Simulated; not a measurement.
# RbAu: a line through a two-coordinate scan

Aim: follow the energy of RbAu (Pm-3m, No. 221; 2 atoms in the cell) along one coordinate, amplitude of mode 5 (60 cm⁻¹), with the other held at amplitude of mode 4 (60 cm⁻¹) = −0.271 Å.

Computed with an electronic-structure code (DFT PBE, scalar-relativistic, plane waves, PAW, unless a step's input says otherwise).

### Step 1. Starting point

The structure is cubic, space group Pm-3m (No. 221). Conventional cell: a = 4.195 Å, b = 4.195 Å, c = 4.195 Å, α = 90.00°, β = 90.00°, γ = 90.00°. Rb (site symmetry m-3m) has 8 Au at 3.63 Å as nearest neighbours. Around Au (site symmetry m-3m) lie 8 Rb at 3.63 Å.

Structure file:

```
Rb Au
1.0
     4.19523    0.00000    0.00000
     0.00000    4.19523    0.00000
     0.00000    0.00000    4.19523
Rb Au
1 1
Direct
  0.50000 0.50000 0.50000
  0.00000 0.00000 0.00000
```

This cell was relaxed beforehand with the same method: volume 36.92 Å³/atom, gap on the mesh 0.41 eV.

### Step 2. What is varied

The energy is mapped over two normal modes frozen in (zone-centre modes of the cell shown).

- amplitude of mode 4 (60 cm⁻¹), largest displacement: 11 values from −0.271 to 0.271 Å
- amplitude of mode 5 (60 cm⁻¹), largest displacement: 11 values from −0.271 to 0.271 Å

Nothing else is relaxed (the cell and all other modes fixed). Energies count from the relaxed high-symmetry cell. Points are written as (first, second).

The modes come from a phonon run on the reference cell, made beforehand.

The patterns, per unit of each coordinate (Å):

```csv
atom,x1,y1,z1,x2,y2,z2
Rb1,1.000,0.000,0.000,0.000,1.000,0.000
Au2,-0.434,0.000,0.000,0.000,-0.434,0.000
```

### Step 3. The run at (−0.271 Å, −0.271 Å)

Input file input.yaml:

```yaml
crystal:
  lattice:
    - [4.195233578, 0.0, 0.0]
    - [0.0, 4.195233578, 0.0]
    - [0.0, 0.0, 4.195233578]
  atoms:
    - { symbol: Rb, position: [0.4354028816, 0.4354028816, 0.5] }
    - { symbol: Au, position: [0.0280300033, 0.0280300033, 0.0] }
basis:
  ecutwfc: 420
kpoints:
  mp_grid: { grid: [8, 8, 8] }
hamiltonian:
  xc: pbe
scf:
  occupations: { method: gaussian, width: 0.05 }
output:
  forces: true
  stress: true
  eigenvalues: true
```

Launch:

```console
> dft run input.yaml --threads 1 --pin off --max-ram 2048MiB --backend cpu --events-out ev --progress --plain --runs-dir out
```

Standard output, cut to the lines that bear on the results:

```text
Warning: RAYON_NUM_THREADS=1 ignored (pool sized by the plan → 1); use --threads N
[...]
Pseudopotentials: kind: paw
Pseudopotential: Rb, paw, valence charge 9, recommended cutoff 420 eV (normal), Rb.paw
Pseudopotential: Au, paw, valence charge 19, recommended cutoff 420 eV (normal), Au.paw
Functional definition: PBE
[...]
Crystal: 2 atoms, lattice volume = 73.836 Å³
Basis set: ecut = 420 eV, 1419 PW (Γ), exchange–correlation on 60×60×60 points (8 copies of the dense FFT grid, shifted against one another)
Bands: 18, of which v1, the nominal top of the filled ones, is band 14 counted from 1 (13 counted from 0)
Symmetry: 4 space group operations
Space group: Amm2 (ITA 38), of the structure as read, at distance tolerance 4.2e-5 Å
k-points: 105 of 512 (time reversal used)
[...]
SCF iter   1: F=—  HF=-16417.076258 eV  |F-HF|=—  |Δ(HF+E_count)|=         —  Δρ=1.38e-3  dr2=2.39e-3  ethr=1.77e-3  ⟨swp⟩=6.0  Hψ=9903  notcnv=0
[...]
SCF iter   6: F=-16417.078146 eV  HF=-16417.078146 eV  |F-HF|=2.30e-8  |Δ(HF+E_count)|=   1.40e-7  Δρ=3.87e-6  dr2=1.58e-8  ethr=3.57e-10  ⟨swp⟩=6.9  Hψ=8984  notcnv=0
[...]
SCF converged after 6 iterations
Free energy (F): -16417.078146 eV
[...]
E sigma→0 (E₀):  -16417.078146 eV
Fermi energy:    6.592197 eV
[...]
--- Forces (eV/Å), atoms counted from 1 ---
  atom   1  Rb     0.41703827     0.41703827     0.00000000
  atom   2  Au    -0.41699211    -0.41699211     0.00000000
[...]
--- Stress (GPa, compression-positive) ---
        0.999859       1.082223       0.000000
        1.082223       0.999859       0.000000
        0.000000       0.000000       1.575008
  P = ⅓ Tr σ = 1.1916 GPa (11.916 kbar)
--- Band table (eV; the first three rows and the last of 105) ---
  k-point 0: bands = ["-97.3993", "-48.8646", "-48.8566", "-48.8475", "-20.5080", "-4.5477", "-4.5191", "-4.5107", "2.8922", "3.6154", "3.6801", "4.0330", "4.0766", "4.0998", "10.5344", "10.9476", "12.6541", "13.1692"]
[...]
```

It took 13 s on 1 thread of Arm Neoverse V1, shared host; peak memory 0.42 GiB.

Energy on the map's scale: 141 meV.

### Step 4. Grid point (−0.271 Å, −0.217 Å)

Edit input.yaml of step 3 so:

```diff
@@ -6,4 +6,4 @@
   atoms:
-    - { symbol: Rb, position: [0.4354028816, 0.4354028816, 0.5] }
-    - { symbol: Au, position: [0.0280300033, 0.0280300033, 0.0] }
+    - { symbol: Rb, position: [0.4354028816, 0.4483223053, 0.5] }
+    - { symbol: Au, position: [0.0280300033, 0.0224240026, 0.0] }
 basis:
```

Launch:

```console
> dft run input.yaml --threads 1 --pin off --max-ram 2048MiB --backend cpu --events-out ev --progress --plain --runs-dir out
```

Standard output, cut to the lines that bear on the results:

```text
[...]
SCF converged after 6 iterations
Free energy (F): -16417.107329 eV
[...]
E sigma→0 (E₀):  -16417.107329 eV
Fermi energy:    6.602366 eV
[...]
--- Forces (eV/Å), atoms counted from 1 ---
  atom   1  Rb     0.37888383     0.33384433     0.00000000
  atom   2  Au    -0.37881560    -0.33378408     0.00000000
[...]
--- Stress (GPa, compression-positive) ---
        0.751155       0.870800       0.000000
        0.870800       0.893347       0.000000
        0.000000       0.000000       1.251142
  P = ⅓ Tr σ = 0.9652 GPa (9.652 kbar)
--- Band table (eV; the first three rows and the last of 170) ---
  k-point 0: bands = ["-97.3890", "-48.8523", "-48.8464", "-48.8380", "-20.5153", "-4.5460", "-4.5218", "-4.5166", "2.8842", "3.6296", "3.6864", "4.0481", "4.0888", "4.1063", "10.6070", "11.0025", "12.6529", "13.0543"]
[...]
```

It took 21 s on 1 thread of Arm Neoverse V1, shared host; peak memory 0.49 GiB.

On the map this point reads 112 meV.

### Step 5. The run at (−0.271 Å, −0.163 Å)

Edit input.yaml of step 4 so:

```diff
@@ -6,4 +6,4 @@
   atoms:
-    - { symbol: Rb, position: [0.4354028816, 0.4483223053, 0.5] }
-    - { symbol: Au, position: [0.0280300033, 0.0224240026, 0.0] }
+    - { symbol: Rb, position: [0.4354028816, 0.461241729, 0.5] }
+    - { symbol: Au, position: [0.0280300033, 0.016818002, 0.0] }
 basis:
```

Launch:

```console
> dft run input.yaml --threads 1 --pin off --max-ram 2048MiB --backend cpu --events-out ev --progress --plain --runs-dir out
```

Standard output, cut to the lines that bear on the results:

```text
Warning: RAYON_NUM_THREADS=1 ignored (pool sized by the plan → 1); use --threads N
[...]
Pseudopotentials: kind: paw
Pseudopotential: Rb, paw, valence charge 9, recommended cutoff 420 eV (normal), Rb.paw
Pseudopotential: Au, paw, valence charge 19, recommended cutoff 420 eV (normal), Au.paw
Functional definition: PBE
[...]
Crystal: 2 atoms, lattice volume = 73.836 Å³
Basis set: ecut = 420 eV, 1419 PW (Γ), exchange–correlation on 60×60×60 points (8 copies of the dense FFT grid, shifted against one another)
Bands: 18, of which v1, the nominal top of the filled ones, is band 14 counted from 1 (13 counted from 0)
Symmetry: 2 space group operations
Space group: Pm (ITA 6), of the structure as read, at distance tolerance 4.2e-5 Å
k-points: 170 of 512 (time reversal used)
[...]
SCF iter   1: F=—  HF=-16417.128066 eV  |F-HF|=—  |Δ(HF+E_count)|=         —  Δρ=1.26e-3  dr2=1.93e-3  ethr=1.77e-3  ⟨swp⟩=5.9  Hψ=15975  notcnv=0
[...]
SCF iter   6: F=-16417.130030 eV  HF=-16417.130030 eV  |F-HF|=1.23e-8  |Δ(HF+E_count)|=   1.01e-7  Δρ=3.12e-6  dr2=9.52e-9  ethr=3.57e-10  ⟨swp⟩=6.5  Hψ=14156  notcnv=0
[...]
SCF converged after 6 iterations
Free energy (F): -16417.130030 eV
[...]
E sigma→0 (E₀):  -16417.130030 eV
Fermi energy:    6.610718 eV
[...]
--- Forces (eV/Å), atoms counted from 1 ---
  atom   1  Rb     0.34914242     0.25030060     0.00000000
  atom   2  Au    -0.34905902    -0.25023901     0.00000000
[...]
--- Stress (GPa, compression-positive) ---
        0.557799       0.655726       0.000000
        0.655726       0.802826       0.000000
        0.000000       0.000000       0.999338
  P = ⅓ Tr σ = 0.7867 GPa (7.867 kbar)
--- Band table (eV; the first three rows and the last of 170) ---
  k-point 0: bands = ["-97.3808", "-48.8426", "-48.8389", "-48.8299", "-20.5214", "-4.5449", "-4.5245", "-4.5216", "2.8778", "3.6378", "3.6943", "4.0578", "4.1005", "4.1115", "10.6517", "11.0797", "12.6523", "12.9142"]
[...]
```

Wall time 21 s (1 thread of Arm Neoverse V1, shared host); peak memory 0.49 GiB.

On the map this point reads 89 meV.

### Step 6. Grid point (−0.271 Å, −0.108 Å)

Edit input.yaml of step 5 so:

```diff
@@ -6,4 +6,4 @@
   atoms:
-    - { symbol: Rb, position: [0.4354028816, 0.461241729, 0.5] }
-    - { symbol: Au, position: [0.0280300033, 0.016818002, 0.0] }
+    - { symbol: Rb, position: [0.4354028816, 0.4741611527, 0.5] }
+    - { symbol: Au, position: [0.0280300033, 0.0112120013, 0.0] }
 basis:
```

Launch:

```console
> dft run input.yaml --threads 1 --pin off --max-ram 2048MiB --backend cpu --events-out ev --progress --plain --runs-dir out
```

Standard output, cut to the lines that bear on the results:

```text
Warning: RAYON_NUM_THREADS=1 ignored (pool sized by the plan → 1); use --threads N
[...]
Pseudopotentials: kind: paw
Pseudopotential: Rb, paw, valence charge 9, recommended cutoff 420 eV (normal), Rb.paw
Pseudopotential: Au, paw, valence charge 19, recommended cutoff 420 eV (normal), Au.paw
Functional definition: PBE
[...]
Crystal: 2 atoms, lattice volume = 73.836 Å³
Basis set: ecut = 420 eV, 1419 PW (Γ), exchange–correlation on 60×60×60 points (8 copies of the dense FFT grid, shifted against one another)
Bands: 18, of which v1, the nominal top of the filled ones, is band 14 counted from 1 (13 counted from 0)
Symmetry: 2 space group operations
Space group: Pm (ITA 6), of the structure as read, at distance tolerance 4.2e-5 Å
k-points: 170 of 512 (time reversal used)
[...]
SCF iter   1: F=—  HF=-16417.144270 eV  |F-HF|=—  |Δ(HF+E_count)|=         —  Δρ=1.23e-3  dr2=1.79e-3  ethr=1.77e-3  ⟨swp⟩=5.9  Hψ=15946  notcnv=0
[...]
SCF iter   6: F=-16417.146235 eV  HF=-16417.146235 eV  |F-HF|=8.51e-9  |Δ(HF+E_count)|=   8.77e-8  Δρ=2.90e-6  dr2=8.71e-9  ethr=3.57e-10  ⟨swp⟩=6.4  Hψ=14046  notcnv=0
[...]
SCF converged after 6 iterations
Free energy (F): -16417.146235 eV
[...]
E sigma→0 (E₀):  -16417.146235 eV
Fermi energy:    6.616744 eV
[...]
--- Forces (eV/Å), atoms counted from 1 ---
  atom   1  Rb     0.32787195     0.16674989     0.00000000
  atom   2  Au    -0.32777570    -0.16669741     0.00000000
[...]
--- Stress (GPa, compression-positive) ---
        0.419818       0.438289       0.000000
        0.438289       0.733864       0.000000
        0.000000       0.000000       0.819635
  P = ⅓ Tr σ = 0.6578 GPa (6.578 kbar)
--- Band table (eV; the first three rows and the last of 170) ---
  k-point 0: bands = ["-97.3748", "-48.8355", "-48.8338", "-48.8236", "-20.5261", "-4.5441", "-4.5267", "-4.5254", "2.8731", "3.6421", "3.7019", "4.0638", "4.1100", "4.1152", "10.6752", "11.1621", "12.6520", "12.7818"]
[...]
```

It took 21 s on 1 thread of Arm Neoverse V1, shared host; peak memory 0.49 GiB.

Energy on the map's scale: 73 meV.

### Step 7. Changing settings: basis.precision f64, eigensolver.kind davidson

Edit input.yaml of step 6 so:

```diff
@@ -10,2 +10,3 @@
   ecutwfc: 420
+  precision: f64
 kpoints:
@@ -16,5 +17,6 @@
   occupations: { method: gaussian, width: 0.05 }
+  eigensolver: { kind: davidson }
 output:
   forces: true
+  eigenvalues: true
   stress: true
-  eigenvalues: true
```

Launch:

```console
> dft run input.yaml --threads 1 --pin off --max-ram 2048MiB --backend cpu --events-out ev --progress --plain --runs-dir out
```

Standard output, cut to the lines that bear on the results:

```text
Warning: RAYON_NUM_THREADS=1 ignored (pool sized by the plan → 1); use --threads N
[...]
Pseudopotentials: kind: paw
Pseudopotential: Rb, paw, valence charge 9, recommended cutoff 420 eV (normal), Rb.paw
Pseudopotential: Au, paw, valence charge 19, recommended cutoff 420 eV (normal), Au.paw
Functional definition: PBE
[...]
Crystal: 2 atoms, lattice volume = 73.836 Å³
Basis set: ecut = 420 eV, 1419 PW (Γ), exchange–correlation on 60×60×60 points (8 copies of the dense FFT grid, shifted against one another)
Bands: 18, of which v1, the nominal top of the filled ones, is band 14 counted from 1 (13 counted from 0)
Symmetry: 2 space group operations
Space group: Pm (ITA 6), of the structure as read, at distance tolerance 4.2e-5 Å
k-points: 170 of 512 (time reversal used)
[...]
SCF iter   1: F=—  HF=-16417.145177 eV  |F-HF|=—  |Δ(HF+E_count)|=         —  Δρ=1.02e-3  dr2=1.12e-3  ethr=1.77e-3  ⟨swp⟩=8.7  Hψ=13184  notcnv=0
[...]
SCF iter   6: F=-16417.146235 eV  HF=-16417.146235 eV  |F-HF|=1.37e-8  |Δ(HF+E_count)|=   3.71e-8  Δρ=3.50e-6  dr2=6.82e-9  ethr=1.99e-10  ⟨swp⟩=3.0  Hψ=6184  notcnv=0
[...]
SCF converged after 6 iterations
Free energy (F): -16417.146235 eV
[...]
E sigma→0 (E₀):  -16417.146235 eV
Fermi energy:    6.616745 eV
[...]
--- Forces (eV/Å), atoms counted from 1 ---
  atom   1  Rb     0.32787462     0.16674943     0.00000000
  atom   2  Au    -0.32789417    -0.16675670     0.00000000
[...]
--- Stress (GPa, compression-positive) ---
        0.419787       0.438279       0.000000
        0.438279       0.733790       0.000000
        0.000000       0.000000       0.819551
  P = ⅓ Tr σ = 0.6577 GPa (6.577 kbar)
--- Band table (eV; the first three rows and the last of 170) ---
  k-point 0: bands = ["-97.3749", "-48.8356", "-48.8338", "-48.8237", "-20.5261", "-4.5442", "-4.5267", "-4.5254", "2.8731", "3.6421", "3.7018", "4.0638", "4.1100", "4.1152", "10.6752", "11.1621", "12.6520"]
[...]
```

It took 31 s on 1 thread of Arm Neoverse V1, shared host; peak memory 0.41 GiB.

```csv
run,ending,energy change,pressure (GPa),gap (eV),force (eV/Å),cycles,time
step 6,converged,0,0.7,0.62,0.37,6,21 s
variant,converged,0.0 meV/atom,0.7,0.62,0.37,6,31 s
```

Same state: the changed arithmetic precision and solver leaves the energy within 0.5 meV/atom. Cost: the same number of cycles, 31 s against 21 s.

### Step 8. The run at (−0.271 Å, −0.054 Å)

Edit input.yaml of step 6 so:

```diff
@@ -6,4 +6,4 @@
   atoms:
-    - { symbol: Rb, position: [0.4354028816, 0.4741611527, 0.5] }
-    - { symbol: Au, position: [0.0280300033, 0.0112120013, 0.0] }
+    - { symbol: Rb, position: [0.4354028816, 0.4870805763, 0.5] }
+    - { symbol: Au, position: [0.0280300033, 0.0056060007, 0.0] }
 basis:
```

Launch:

```console
> dft run input.yaml --threads 1 --pin off --max-ram 2048MiB --backend cpu --events-out ev --progress --plain --runs-dir out
```

Standard output, cut to the lines that bear on the results:

```text
[...]
SCF converged after 6 iterations
Free energy (F): -16417.155952 eV
[...]
E sigma→0 (E₀):  -16417.155952 eV
Fermi energy:    6.620301 eV
[...]
--- Forces (eV/Å), atoms counted from 1 ---
  atom   1  Rb     0.31510230     0.08332373     0.00000000
  atom   2  Au    -0.31499588    -0.08329297     0.00000000
[...]
--- Stress (GPa, compression-positive) ---
        0.337106       0.219464       0.000000
        0.219464       0.690706       0.000000
        0.000000       0.000000       0.711908
  P = ⅓ Tr σ = 0.5799 GPa (5.799 kbar)
--- Band table (eV; the first three rows and the last of 170) ---
  k-point 0: bands = ["-97.3712", "-48.8312", "-48.8308", "-48.8198", "-20.5289", "-4.5437", "-4.5281", "-4.5278", "2.8703", "3.6441", "3.7070", "4.0671", "4.1161", "4.1175", "10.6861", "11.2263", "12.6520", "12.6868"]
[...]
```

It took 21 s on 1 thread of Arm Neoverse V1, shared host; peak memory 0.49 GiB.

On the map this point reads 64 meV.

### Step 9. Point (−0.271 Å, 0.000 Å)

Edit input.yaml of step 8 so:

```diff
@@ -6,4 +6,4 @@
   atoms:
-    - { symbol: Rb, position: [0.4354028816, 0.4870805763, 0.5] }
-    - { symbol: Au, position: [0.0280300033, 0.0056060007, 0.0] }
+    - { symbol: Rb, position: [0.4354028816, 0.5, 0.5] }
+    - { symbol: Au, position: [0.0280300033, 0.0, 0.0] }
 basis:
```

Launch:

```console
> dft run input.yaml --threads 1 --pin off --max-ram 2048MiB --backend cpu --events-out ev --progress --plain --runs-dir out
```

Standard output, cut to the lines that bear on the results:

```text
Warning: RAYON_NUM_THREADS=1 ignored (pool sized by the plan → 1); use --threads N
[...]
Pseudopotentials: kind: paw
Pseudopotential: Rb, paw, valence charge 9, recommended cutoff 420 eV (normal), Rb.paw
Pseudopotential: Au, paw, valence charge 19, recommended cutoff 420 eV (normal), Au.paw
Functional definition: PBE
[...]
Crystal: 2 atoms, lattice volume = 73.836 Å³
Basis set: ecut = 420 eV, 1419 PW (Γ), exchange–correlation on 60×60×60 points (8 copies of the dense FFT grid, shifted against one another)
Bands: 18, of which v1, the nominal top of the filled ones, is band 14 counted from 1 (13 counted from 0)
Symmetry: 8 space group operations
Space group: P4mm (ITA 99), of the structure as read, at distance tolerance 4.2e-5 Å
k-points: 75 of 512 (time reversal used)
[...]
SCF iter   1: F=—  HF=-16417.157243 eV  |F-HF|=—  |Δ(HF+E_count)|=         —  Δρ=1.21e-3  dr2=1.70e-3  ethr=1.77e-3  ⟨swp⟩=5.9  Hψ=7052  notcnv=0
[...]
SCF iter   6: F=-16417.159190 eV  HF=-16417.159190 eV  |F-HF|=5.80e-9  |Δ(HF+E_count)|=   7.88e-8  Δρ=2.72e-6  dr2=8.10e-9  ethr=3.57e-10  ⟨swp⟩=6.3  Hψ=6099  notcnv=0
[...]
SCF converged after 6 iterations
Free energy (F): -16417.159190 eV
[...]
E sigma→0 (E₀):  -16417.159190 eV
Fermi energy:    6.621471 eV
[...]
--- Forces (eV/Å), atoms counted from 1 ---
  atom   1  Rb     0.31084404    -0.00000000     0.00000000
  atom   2  Au    -0.31073514     0.00000000     0.00000000
[...]
--- Stress (GPa, compression-positive) ---
        0.309549       0.000000       0.000000
       -0.000000       0.676017       0.000000
        0.000000       0.000000       0.676017
  P = ⅓ Tr σ = 0.5539 GPa (5.539 kbar)
--- Band table (eV; the first three rows and the last of 75) ---
  k-point 0: bands = ["-97.3700", "-48.8298", "-48.8298", "-48.8185", "-20.5299", "-4.5436", "-4.5286", "-4.5286", "2.8693", "3.6446", "3.7088", "4.0682", "4.1182", "4.1182", "10.6892", "11.2507", "12.6520", "12.6520"]
[...]
```

Run time: 9.7 s. Hardware: 1 thread of Arm Neoverse V1, shared host; peak memory 0.38 GiB.

That is 60 meV from the zero.

### Step 10. What came out

```
amplitude of mode 5 (60 cm⁻¹), largest displacement (Å)  step  energy (meV)  slope (meV per Å)  pressure (GPa)  band gap on the k-mesh (eV)  largest force on an atom (eV/Å)
                                                 −0.271     3           141               −598            1.19                        0.733                             0.59
                                                 −0.217     4           112               −479            0.96                        0.685                             0.51
                                                 −0.163     5            89               −359            0.79                        0.645                             0.43
                                                 −0.108     6            73               −239            0.66                        0.617                             0.37
                                                 −0.054     8            64               −119            0.58                        0.599                             0.33
                                                  0.000     9            60                  0            0.55                        0.593                             0.31
                                                  0.054     –            64                119            0.58                        0.599                             0.33
                                                  0.108     –            73                239            0.66                        0.617                             0.37
                                                  0.163     –            89                359            0.79                        0.645                             0.43
                                                  0.217     –           112                479            0.96                        0.685                             0.51
                                                  0.271     –           141                598            1.19                        0.733                             0.59
```

Energies count from the relaxed high-symmetry cell. Rows without a step come from runs not printed here or follow by symmetry. Slopes come from the forces and the stress, not from differences of energies.

```csv
run,outcome
"step 7, run with basis.precision f64, eigensolver.kind davidson (against step 6)",0.0 meV/atom
```

In words: The lowest point of the line is at 0.000 Å, 60 meV from the zero. Energies and slopes round the minimum, fitted together, put the minimum at 0.0000 Å, with a curvature of about 2200 meV per Å². The highest point, at −0.271 Å, lies 81 meV above the lowest. This is one cut through a surface in two coordinates; the map's lowest point lies off it. These runs have no spin-orbit coupling; with Au it would split and shift bands.
